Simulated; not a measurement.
# Trisilylamine (Si₃NH₉): single points with varied inputs, part 2 of 2

Gaussian basis; the settings change from run to run. Earlier steps stand in the parts before.

## 7. RPBE/cc-pVTZ-DK

Set apart from the defaults: the search for lower states set to full.

in.yaml reads:

```yaml
crystal:
  periodic: [false, false, false]
  atoms:
    - {symbol: Si, position_ang: [-0.529725, 1.425902, -0.832638]}
    - {symbol: N, position_ang: [-0.073912, -0.008430, 0.040225]}
    - {symbol: Si, position_ang: [0.779181, 0.134044, 1.549754]}
    - {symbol: Si, position_ang: [-0.260969, -1.569179, -0.705281]}
    - {symbol: H, position_ang: [-1.700745, 1.114165, -1.691059]}
    - {symbol: H, position_ang: [-0.870707, 2.494189, 0.140910]}
    - {symbol: H, position_ang: [0.567731, 1.925588, -1.706113]}
    - {symbol: H, position_ang: [0.527321, -1.083388, 2.361840]}
    - {symbol: H, position_ang: [2.249323, 0.267860, 1.354989]}
    - {symbol: H, position_ang: [0.294381, 1.342423, 2.264039]}
    - {symbol: H, position_ang: [-1.477626, -1.554057, -1.556650]}
    - {symbol: H, position_ang: [-0.386140, -2.597758, 0.358438]}
    - {symbol: H, position_ang: [0.902292, -1.926058, -1.563553]}
basis:
  gaussian: {orbitals: cc-pVTZ-DK}
hamiltonian: {xc: {name: RPBE}}
scf: {lower_state_search: full}
output: {forces: true}
```

Run with:

```sh
$ dft run in.yaml --threads 4 --pin off --events-out ev --progress --plain --max-ram 10444MiB
```

Log, cut to the lines that bear on the results:

```text
Functional definition: RPBE
  name "RPBE"
  cite "Hammer, Hansen & Nørskov, Phys. Rev. B 59, 7413 (1999) doi:10.1103/PhysRevB.59.7413"
  cite "Perdew, Burke & Ernzerhof, Phys. Rev. Lett. 77, 3865 (1996) doi:10.1103/PhysRevLett.77.3865"
[...]
1525 factors; their error is unknown
[...]
mean field -25320.40118086 eV, -930.5075806123 hartree, gradient 6.0e-5 eV, S^2 0.000000; 0 other end points of the search recorded, 0 dependent functions left out
[...]
reference -25320.40123146 eV, -930.5075824717 hartree; 29, 29 occupied and 229, 229 virtual orbitals, 1525 factors
Total energy: -25320.40123146 eV, -930.5075824717 hartree
Relativity: scalar
Atom 0 at    -0.529725     1.425902    -0.832638 Å, force    -0.128661     0.412109    -0.251929 eV/Å
Atom 1 at    -0.073912    -0.008430     0.040225 Å, force    -0.120099    -0.008997     0.062255 eV/Å
[...]
Atom 3 at    -0.260969    -1.569179    -0.705281 Å, force    -0.051569    -0.448560    -0.215405 eV/Å
Atom 4 at    -1.700745     1.114165    -1.691059 Å, force    -0.197582    -0.025364    -0.149711 eV/Å
Atom 5 at    -0.870707     2.494189     0.140910 Å, force    -0.066084     0.194114     0.141938 eV/Å
Atom 6 at     0.567731     1.925588    -1.706113 Å, force     0.180565     0.106345    -0.161637 eV/Å
Atom 7 at     0.527321    -1.083388     2.361840 Å, force    -0.029458    -0.191326     0.157011 eV/Å
Atom 8 at     2.249323     0.267860     1.354989 Å, force     0.263248     0.024550    -0.011417 eV/Å
Atom 9 at     0.294381     1.342423     2.264039 Å, force    -0.066196     0.194672     0.141203 eV/Å
Atom 10 at    -1.477626    -1.554057    -1.556650 Å, force    -0.200875    -0.024442    -0.146101 eV/Å
Atom 11 at    -0.386140    -2.597758     0.358438 Å, force    -0.026513    -0.190557     0.158256 eV/Å
Atom 12 at     0.902292    -1.926058    -1.563553 Å, force     0.195812    -0.083453    -0.157241 eV/Å
Dipole moment:    -0.028166    -0.002040     0.014521 e Å
```

Run time: 3.3 s. Hardware: 4 threads of Arm Neoverse V1, shared host; peak memory 0.37 GiB.

Largest force 0.500 eV/Å, dipole 0.15 D.

## 8. B97/cc-pVTZ

This run has unrestricted orbitals, a point charge of 0.50 e beside it.

in.yaml, as its differences from that of step 7:

```diff
@@ -17,5 +17,5 @@
 basis:
-  gaussian: {orbitals: cc-pVTZ-DK}
-hamiltonian: {xc: {name: RPBE}}
-scf: {lower_state_search: full}
+  gaussian: {orbitals: cc-pVTZ, point_charges: [{charge: 0.50, position_ang: [6.314, -0.609, -0.723]}]}
+magnetization: {spin_polarized: true, initial_magnetization: 0}
+hamiltonian: {xc: {name: B97}}
 output: {forces: true}
```

Same command.

Log, cut to the lines that bear on the results:

```text
Functional definition: B97
  name "B97"
  cite "Becke, J. Chem. Phys. 107, 8554 (1997) doi:10.1063/1.475007"
[...]
      + integral(e_c_pw_opposite_spin*poly(b97_u_opposite, cos0, cos1, cos2))
1567 factors; their error is unknown
[...]
mean field -25268.72436633 eV, -928.6084927062 hartree, gradient 9.4e-6 eV, S^2 0.000000; 0 other end points of the search recorded, 0 dependent functions left out
[...]
reference -25268.72439926 eV, -928.6084939164 hartree; 29, 29 occupied and 229, 229 virtual orbitals, 1567 factors
Total energy: -25268.72439926 eV, -928.6084939164 hartree
Atom 0 at    -0.529725     1.425902    -0.832638 Å, force    -0.220968     0.351867    -0.185194 eV/Å
Atom 1 at    -0.073912    -0.008430     0.040225 Å, force     0.099149    -0.032146     0.070370 eV/Å
Atom 2 at     0.779181     0.134044     1.549754 Å, force    -0.087589     0.028408     0.305946 eV/Å
Atom 3 at    -0.260969    -1.569179    -0.705281 Å, force    -0.188677    -0.325003    -0.120582 eV/Å
Atom 4 at    -1.700745     1.114165    -1.691059 Å, force     0.002188     0.005736    -0.018115 eV/Å
Atom 5 at    -0.870707     2.494189     0.140910 Å, force     0.010286     0.021725     0.003459 eV/Å
Atom 6 at     0.567731     1.925588    -1.706113 Å, force     0.056802     0.012685    -0.029217 eV/Å
Atom 7 at     0.527321    -1.083388     2.361840 Å, force     0.050750    -0.015197     0.020850 eV/Å
Atom 8 at     2.249323     0.267860     1.354989 Å, force     0.127914     0.002099    -0.013189 eV/Å
Atom 9 at     0.294381     1.342423     2.264039 Å, force     0.051522     0.013712     0.018327 eV/Å
Atom 10 at    -1.477626    -1.554057    -1.556650 Å, force     0.012100    -0.017954    -0.021582 eV/Å
Atom 11 at    -0.386140    -2.597758     0.358438 Å, force     0.022841    -0.030629     0.002891 eV/Å
Atom 12 at     0.902292    -1.926058    -1.563553 Å, force     0.074797    -0.017546    -0.036847 eV/Å
Dipole moment:    -0.155455     0.010790     0.025655 e Å
```

It took 16 s on 4 threads of Arm Neoverse V1, shared host; peak memory 1.1 GiB.

Largest force 0.455 eV/Å, dipole 0.76 D, ⟨S²⟩ 0.000.

## 9. LC-wPBE/6-31G

Set apart from the defaults: charge +1, multiplicity 2, atoms shaken by 0.15 Å, a point charge of -1.00 e beside it, the search for lower states set to light.

in.yaml reads:

```yaml
crystal:
  periodic: [false, false, false]
  atoms:
    - {symbol: Si, position_ang: [-0.744892, 1.466368, -0.729226]}
    - {symbol: N, position_ang: [-0.254843, -0.018030, 0.023880]}
    - {symbol: Si, position_ang: [0.726888, 0.235676, 1.513647]}
    - {symbol: Si, position_ang: [-0.355928, -1.517111, -0.692948]}
    - {symbol: H, position_ang: [-1.762037, 1.064465, -1.833584]}
    - {symbol: H, position_ang: [-0.616380, 2.584545, -0.114381]}
    - {symbol: H, position_ang: [0.622803, 2.009500, -1.567652]}
    - {symbol: H, position_ang: [0.436958, -0.903732, 2.388084]}
    - {symbol: H, position_ang: [2.268512, 0.324842, 1.125850]}
    - {symbol: H, position_ang: [0.239469, 1.118596, 2.240179]}
    - {symbol: H, position_ang: [-1.452854, -1.454720, -1.712029]}
    - {symbol: H, position_ang: [-0.290985, -2.594554, 0.722577]}
    - {symbol: H, position_ang: [0.858252, -1.935456, -1.744215]}
basis:
  gaussian: {orbitals: 6-31G, point_charges: [{charge: -1.00, position_ang: [6.419, 0.818, -0.012]}]}
total_charge: 1
magnetization: {spin_polarized: true, initial_magnetization: 1}
hamiltonian: {xc: {name: LC-wPBE}}
scf: {lower_state_search: light}
output: {forces: true}
```

Launched as before.

Log, cut to the lines that bear on the results:

```text
Functional definition: LC-wPBE
  name "LC-wPBE"
  cite "Vydrov & Scuseria, J. Chem. Phys. 125, 234109 (2006) doi:10.1063/1.2409292"
  cite "Heyd & Scuseria, J. Chem. Phys. 120, 7274 (2004) doi:10.1063/1.1668634"
  cite "Ernzerhof & Perdew, J. Chem. Phys. 109, 3313 (1998) doi:10.1063/1.476928"
  cite "Perdew, Burke & Ernzerhof, Phys. Rev. Lett. 77, 3865 (1996) doi:10.1103/PhysRevLett.77.3865"
  parent pbe
[...]
840 factors; integrals over basis functions are off by at most 1.8e-4 eV
414 factors; integrals over basis functions are off by at most 1.4e-5 eV
[...]
mean field -25246.15644822 eV, -927.7791370127 hartree, gradient 2.1e-5 eV, S^2 0.777203; 0 other end points of the search recorded, 0 dependent functions left out
[...]
reference -25246.15644823 eV, -927.7791370129 hartree; 29, 28 occupied and 37, 38 virtual orbitals, 840 factors
[...]
Atom 3 at    -0.355928    -1.517111    -0.692948 Å, force     0.899084    -6.678904    -1.316798 eV/Å
Atom 4 at    -1.762037     1.064465    -1.833584 Å, force     0.545305     0.638540     1.057415 eV/Å
Atom 5 at    -0.616380     2.584545    -0.114381 Å, force    -0.503182     4.952625     3.788455 eV/Å
Atom 6 at     0.622803     2.009500    -1.567652 Å, force    -1.045177    -1.268460     0.446758 eV/Å
Atom 7 at     0.436958    -0.903732     2.388084 Å, force     0.134483    -0.838136    -0.098668 eV/Å
Atom 8 at     2.268512     0.324842     1.125850 Å, force    -1.599400     0.001324     0.163022 eV/Å
Atom 9 at     0.239469     1.118596     2.240179 Å, force    -3.070181     6.431706     3.877947 eV/Å
Atom 10 at    -1.452854    -1.454720    -1.712029 Å, force    -0.301833    -0.197548     0.526566 eV/Å
Atom 11 at    -0.290985    -2.594554     0.722577 Å, force    -0.362032     1.641920    -2.651307 eV/Å
Atom 12 at     0.858252    -1.935456    -1.744215 Å, force    -1.005562     0.769563     1.617007 eV/Å
Dipole moment:     0.174665     0.305856    -0.052668 e Å
```

Wall time 2.3 s (4 threads of Arm Neoverse V1, shared host).

Largest force 8.343 eV/Å, ⟨S²⟩ 0.777.

## 10. wB97X/aug-cc-pVDZ

Options: unrestricted orbitals, density fitting with def2-universal-jkfit, a point charge of -1.00 e beside it, high accuracy.

in.yaml reads:

```yaml
crystal:
  periodic: [false, false, false]
  atoms:
    - {symbol: Si, position_ang: [-0.529725, 1.425902, -0.832638]}
    - {symbol: N, position_ang: [-0.073912, -0.008430, 0.040225]}
    - {symbol: Si, position_ang: [0.779181, 0.134044, 1.549754]}
    - {symbol: Si, position_ang: [-0.260969, -1.569179, -0.705281]}
    - {symbol: H, position_ang: [-1.700745, 1.114165, -1.691059]}
    - {symbol: H, position_ang: [-0.870707, 2.494189, 0.140910]}
    - {symbol: H, position_ang: [0.567731, 1.925588, -1.706113]}
    - {symbol: H, position_ang: [0.527321, -1.083388, 2.361840]}
    - {symbol: H, position_ang: [2.249323, 0.267860, 1.354989]}
    - {symbol: H, position_ang: [0.294381, 1.342423, 2.264039]}
    - {symbol: H, position_ang: [-1.477626, -1.554057, -1.556650]}
    - {symbol: H, position_ang: [-0.386140, -2.597758, 0.358438]}
    - {symbol: H, position_ang: [0.902292, -1.926058, -1.563553]}
basis:
  gaussian: {orbitals: aug-cc-pVDZ, fitting: {mean_field: def2-universal-jkfit}, point_charges: [{charge: -1.00, position_ang: [6.640, -0.434, -0.527]}]}
magnetization: {spin_polarized: true, initial_magnetization: 0}
hamiltonian: {xc: {name: wB97X}}
accuracy: high
```

Same command.

Log, cut to the lines that bear on the results:

```text
Functional definition: wB97X
  name "wB97X"
  cite "Chai & Head-Gordon, J. Chem. Phys. 128, 084106 (2008) doi:10.1063/1.2834918"
  cite "Becke, J. Chem. Phys. 107, 8554 (1997) doi:10.1063/1.475007"
[...]
  # The coefficients of nought are those of the uniform gas.
[...]
      + exact_x_lr(omega)
[...]
      + integral(e_c_pw_opposite_spin*poly(b97_u_opposite, 1, cos1, cos2, cos3, cos4))
623 factors; integrals over basis functions are off by at most 3.2e-1 eV
623 factors; integrals over basis functions are off by at most 3.5e-4 eV
[...]
mean field -25269.61756435 eV, -928.6413171278 hartree, gradient 1.4e-8 eV, S^2 0.000000; 0 other end points of the search recorded, 0 dependent functions left out
reference -25269.61755188 eV, -928.6413166696 hartree; 29, 29 occupied and 156, 156 virtual orbitals, 623 factors
Total energy: -25269.61755188 eV, -928.6413166696 hartree
```

Run time: 45 s. Hardware: 4 threads of Arm Neoverse V1, shared host; peak memory 1.4 GiB.

⟨S²⟩ 0.000.

## 11. All runs side by side

```csv
level,charge,multiplicity,geometry,functions,energy (eV),time
r2SCANh/def2-SVPD,0,1,relaxed,164,-25259.110,3.9 s
B3LYP5/def2-TZVPD,0,1,relaxed,247,-25268.477,9 s
HF/pcseg-2,0,3,relaxed,258,-25207.928,42 s
wB97/def2-mTZVPP,1,2,relaxed,150,-25261.128,8.5 s
PBE-QIDH/ANO-RCC-VTZP,0,1,shaken,258,-25300.003,52 s
RPBE/cc-pVTZ-DK,0,1,relaxed,258,-25320.401,3.3 s
B97/cc-pVTZ,0,1,"relaxed, point charge",258,-25268.724,16 s
LC-wPBE/6-31G,1,2,"shaken, point charge",66,-25246.156,2.3 s
wB97X/aug-cc-pVDZ,0,1,"relaxed, point charge",185,-25269.618,45 s
```

## 12. Results

This closing draws on all 2 parts.

| quantity | value |
| --- | --- |
| runs | 9 |
| quickest | LC-wPBE/6-31G, 2.3 s |
| slowest | PBE-QIDH/ANO-RCC-VTZP, 52 s |
| spread of total energies, same state and geometry | 61.3 eV |

Run time spans a factor of 23, from LC-wPBE/6-31G to PBE-QIDH/ANO-RCC-VTZP. The jobs differ in tasks and options as well as level. Total energies at one charge and spin differ by 61 eV between levels, so only differences within one level mean anything. Some of these runs are scalar-relativistic and others not, which shifts the totals of all-electron atoms past neon by several eV an atom and more; core potentials, where a basis has them, take the core out of the total altogether. At the PBE0-D4/def2-TZVP geometry and in the same state, the sound runs without point charges leave forces up to 0.50 eV/Å (RPBE/cc-pVTZ-DK), against 12.7 eV/Å where the atoms were moved.
